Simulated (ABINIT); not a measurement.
VOs:

```
CELL_PARAMETERS angstrom
2.76341 0.00000 0.00000
-1.38171 2.39318 0.00000
0.00000 0.00000 4.25802
ATOMIC_POSITIONS crystal
Os 0.00000 0.00000 0.50000
V 0.66667 0.33333 0.00000
```

The cell comes from a database or a generator and needn't be the stable form of this composition.

```yaml
Program: ABINIT 10.8.3 (patched build)
Task: single point
Functional: PBE
Potentials_or_basis: JTH PAW PBE v2.0
Cutoff: 408 eV
k_mesh: 11 × 11 × 6
Occupations: fermi-dirac, width 0.05 eV
Spin: collinear spin, ferromagnetic start
Starting_moments: "[1.0, 2.0] μB"
```

On this cell: pressure -0.6 GPa; largest force under 0.003 eV/Å; net moment 0.69 μB per cell; site moments Os -0.00; V +0.56 μB; band gap on the k mesh none (metal or under the smearing width).

The same run follows on a disturbed copy (atoms moved at random, drawn with an rms of 0.05 Å):

```
Os V
1.0
     2.76341    0.00000    0.00000
    -1.38171    2.39318    0.00000
     0.00000    0.00000    4.25802
Os V
1 1
Direct
  0.99561 0.99134 0.49851
  0.66484 0.33088 0.01159
```

**Question.** What changes?

**Answer.** The energy (extrapolated to zero smearing) moves by +4.5 meV/atom; pressure -0.2 GPa; largest force 0.330 eV/Å; net moment 0.71 μB per cell; site moments Os -0.00; V +0.58 μB; band gap on the k mesh none (metal or under the smearing width).

Forces on the atoms (eV/Å):
```
Os  -0.001  0.013  0.330
V    0.001 -0.013 -0.330
```

Stress tensor (GPa, compression positive):
```
 0.01  0.02  0.00
 0.02  0.44  0.00
 0.00  0.00 -0.91
```

Caveats: small starting moments can end in a higher magnetic state in this program.

Of two timed runs behind this (PBE single point; inputs of 2 atoms), the shorter took 60 s of wall time and the longer 5.4 min, on one thread of Arm Neoverse V1. Launch command: `abinit run.abi > log 2>&1`. The hosts were shared with other jobs.
